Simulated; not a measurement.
# CaSnF4: a trial structure relaxed

The task: take a trial cell of CaSnF4 to zero force and stress.

Program: an electronic-structure code. Level of theory: DFT PBE, scalar-relativistic, plane waves, PAW. These are calculated values, not measurements.

### Step 1. The system as given

The structure is cubic, space group F-43m (No. 216). Conventional cell: a = 7.140 Å, b = 7.140 Å, c = 7.140 Å, α = 90.00°, β = 90.00°, γ = 90.00°. Ca (site symmetry -43m) is surrounded by 12 F at 2.96 Å and 4 Sn at 3.09 Å. Around Sn (site symmetry -43m) lie 12 F at 2.96 Å and 4 Ca at 3.09 Å. F (site symmetry 3m) is surrounded by 6 F at 2.50 to 2.55 Å and 3 Sn at 2.96 Å and 3 Ca at 2.96 Å.

Coordinates:

```
Ca Sn F
1.0
     0.00000    3.56979    3.56979
     3.56979    0.00000    3.56979
     3.56979    3.56979    0.00000
Ca Sn F
1 1 4
Direct
  0.00000 0.00000 0.00000
  0.25000 0.25000 0.25000
  0.62388 0.62388 0.62388
  0.12835 0.62388 0.62388
  0.62388 0.12835 0.62388
  0.62388 0.62388 0.12835
```

Recipe of the guess: species swapped into a database cell of GdInNi4 (F-43m, No. 216), with Ca on the Gd sites, Sn on the In sites and F on the Ni sites. Lengths come from tabulated atomic sizes and are only a guess.

### Step 2. The guess as it stands, on a coarse mesh

Contents of input.yaml:

```yaml
crystal:
  lattice:
    - [0.0, 3.56979296, 3.56979296]
    - [3.56979296, 0.0, 3.56979296]
    - [3.56979296, 3.56979296, 0.0]
  atoms:
    - { symbol: Ca, position: [0.0, 0.0, 0.0] }
    - { symbol: Sn, position: [0.25, 0.25, 0.25] }
    - { symbol: F, position: [0.62388171, 0.62388171, 0.62388171] }
    - { symbol: F, position: [0.12835488, 0.62388171, 0.62388171] }
    - { symbol: F, position: [0.62388171, 0.12835488, 0.62388171] }
    - { symbol: F, position: [0.62388171, 0.62388171, 0.12835488] }
basis:
  ecutwfc: 420
kpoints:
  mp_grid: { grid: [4, 4, 4] }
hamiltonian:
  xc: pbe
scf:
  occupations: { method: gaussian, width: 0.1 }
  lower_state_search: "off"
output:
  forces: true
  stress: true
  eigenvalues: true
```

On the command line:

```sh
> dft run input.yaml --threads 1 --pin off --max-ram 2048MiB --backend cpu --events-out ev --progress --plain --runs-dir out
```

The program printed, cut to the lines that bear on the results:

```text
[...]
SCF converged after 6 iterations
Free energy (F): -11072.803239 eV
[...]
E sigma→0 (E₀):  -11072.803239 eV
Fermi energy:    6.400131 eV
[...]
--- Forces (eV/Å), atoms counted from 1 ---
  atom   1  Ca     0.00000000    -0.00000000    -0.00000000
  atom   2  Sn    -0.00000000     0.00000000     0.00000000
  atom   3  F      0.11261082     0.11261082     0.11261082
  atom   4  F      0.11261082    -0.11261082    -0.11261082
  atom   5  F     -0.11261082     0.11261082    -0.11261082
  atom   6  F     -0.11261082    -0.11261082     0.11261082
[...]
--- Stress (GPa, compression-positive) ---
       -5.480240       0.000000      -0.000000
        0.000000      -5.480240       0.000000
       -0.000000       0.000000      -5.480240
  P = ⅓ Tr σ = -5.4802 GPa (-54.802 kbar)
--- Band table (eV; the first three rows and the last of 8) ---
[...]
```

Run time: 2.5 s. Hardware: 1 thread of Arm Neoverse V1, shared host; peak memory 0.31 GiB.

Read-out: pressure -5.5 GPa, largest force 0.20 eV/Å, gap on this mesh 0.83 eV. A guess like this is first relaxed loosely on the coarse mesh.

[end of part 1 of 3]
